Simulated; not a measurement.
# Sr2CuO3: magnetic states, part 2 of 2

Aim: for Sr2CuO3, compare magnetic states.

DFT PBE+U, scalar-relativistic, plane waves, PAW.

## Step 3: Single point: total moment held at 2 μB

Contents of input.yaml:

```yaml
crystal:
  lattice:
    - [3.499, 0.0, 0.0]
    - [0.0, 7.828, 0.0]
    - [1.7495, 1.957, 6.3545]
  atoms:
    - { symbol: Sr, position: [0.3524, 0.4262, 0.2952] }
    - { symbol: Sr, position: [0.3524, 0.9262, 0.2952] }
    - { symbol: Sr, position: [0.6476, 0.0738, 0.7048] }
    - { symbol: Sr, position: [0.6476, 0.5738, 0.7048] }
    - { symbol: Cu, position: [0.0, 0.25, 0.0], spin: 1.0 }
    - { symbol: Cu, position: [0.0, 0.75, 0.0], spin: 1.0 }
    - { symbol: O, position: [0.154, 0.327, 0.692] }
    - { symbol: O, position: [0.154, 0.827, 0.692] }
    - { symbol: O, position: [0.846, 0.173, 0.308] }
    - { symbol: O, position: [0.846, 0.673, 0.308] }
    - { symbol: O, position: [0.0, 0.0, 0.0] }
    - { symbol: O, position: [0.0, 0.5, 0.0] }
magnetization:
  spin_polarized: true
  initial_magnetization: 2
  spin_locking: { lock_magnetization: hard }
scf:
  occupations: { method: gaussian, width: 0.02 }
output:
  forces: true
  stress: true
  eigenvalues: true
  populations: true
hamiltonian:
  hubbard: { sites: [{ species: Cu, l: d, u_eff: 6.0 }] }
  xc: pbe
kpoints:
  mp_grid: { grid: [8, 4, 4] }
```

Started as:

```
$ dft run input.yaml --threads 4 --pin off --max-ram 8192MiB --backend cpu --events-out ev --progress --plain --runs-dir out
```

The log of the run (excerpt; [...] marks lines left out):

```text
Warning: crystal.symmetry: narrowed to the stabiliser of the k-point mesh — unitary ops 8 → 4; excluded 4 operations that carry a point of the 8×4×4 mesh (shift [0, 0, 0]) off the mesh (the run samples exactly the mesh kpoints.mp_grid names, as under crystal.symmetry.detect: false, and [...]
Warning: output.stress: scf.convergence.dr2_threshold = 1e-7 eV (the SCF's general default) is looser than the 1.2e-9 eV advised for a printed stress (1e-10 eV for each atom of the cell: 12). What an SCF threshold leaves in a stress goes as its square root, and in the free energy as the [...]
Warning: RAYON_NUM_THREADS=4 ignored (pool sized by the plan → 4); use --threads N
Sr: projections on atomic orbitals take those of the free atom [Ar 3d10] 4s2 4p6 5s2, of charge +0.00 (hamiltonian.pseudopotentials.projection_atoms); the dataset's partial waves leave at most 2.8e-6 of an orbital's norm unspanned inside its sphere
Cu: projections on atomic orbitals take those of the free atom [Ne] 3s2 3p6 3d10 4s1, of charge +0.00 (hamiltonian.pseudopotentials.projection_atoms); the dataset's partial waves leave at most 2.0e-6 of an orbital's norm unspanned inside its sphere
[...]
--- Forces (eV/Å), atoms counted from 1 ---
  atom   1  Sr     0.00000487    -0.00000215     0.01878312
  atom   2  Sr     0.00000487    -0.00000215     0.01878312
  atom   3  Sr    -0.00000487     0.00000215    -0.01878312
  atom   4  Sr    -0.00000487     0.00000215    -0.01878312
  atom   5  Cu     0.00000000     0.00000000     0.00000000
  atom   6  Cu     0.00000000     0.00000000     0.00000000
  atom   7  O      0.00001229     0.00000850    -0.59210225
  atom   8  O      0.00001229     0.00000850    -0.59210225
[...]
--- Stress (GPa, compression-positive) ---
        2.226586       0.000010       0.000074
        0.000010       4.375637      -0.000121
        0.000074      -0.000121       5.406662
  P = ⅓ Tr σ = 4.0030 GPa (40.030 kbar)
--- Band table (eV; the first three rows and the last of 136) ---
[...]
Occupation matrices written to <dir>
--- Löwdin populations: 12 sites ---
  site symbol       q [e]    m [muB]
     0     Sr      8.3338     0.0004
     1     Sr      8.3338     0.0004
     2     Sr      8.3338     0.0004
     3     Sr      8.3338     0.0004
     4     Cu     18.0227     0.5273
     5     Cu     18.0227     0.5273
     6      O      7.2189     0.1327
     7      O      7.2189     0.1327
     8      O      7.2189     0.1327
     9      O      7.2189     0.1327
    10      O      7.1597     0.2033
    11      O      7.1597     0.2033
  spilling = 0.012496 (of n_electrons = 114.000000)
```

Run time: 62 s. Hardware: 4 threads of Arm Neoverse V1, shared host; peak memory 1.6 GiB.

By site:

```tsv
atom	moment in the atom's sphere (μB)	Löwdin electrons
Sr1	0.00	8.33
Sr2	0.00	8.33
Sr3	0.00	8.33
Sr4	0.00	8.33
Cu5	0.59	18.02
Cu6	0.59	18.02
O7	0.10	7.22
O8	0.10	7.22
O9	0.10	7.22
O10	0.10	7.22
O11	0.16	7.16
O12	0.16	7.16
```

The Löwdin counts miss 1.42 of the 114 electrons, which the atomic orbitals do not span, so they are no charges.

## Step 4: The runs side by side

This closing draws on all 2 parts.

```
step  volume (Å³/atom)  pressure (GPa)  energy above the lowest (meV/atom)  gap on the mesh (eV)  moment (μB/cell)  largest site moment (μB)  time
   2             14.50             3.5                                 0.0                  1.29              0.00                      0.44  47 s
   3             14.50             4.0                                37.3                  0.00              2.00                      0.59  62 s
```

In words: Among the states tried with PBE+U (U: Cu 6 eV), step 2 (moments +−) is lowest, 37.3 meV/atom under the next distinct state, step 3; cells and meshes that differ add noise of their own. The magnetic state reached may not be the lowest one.
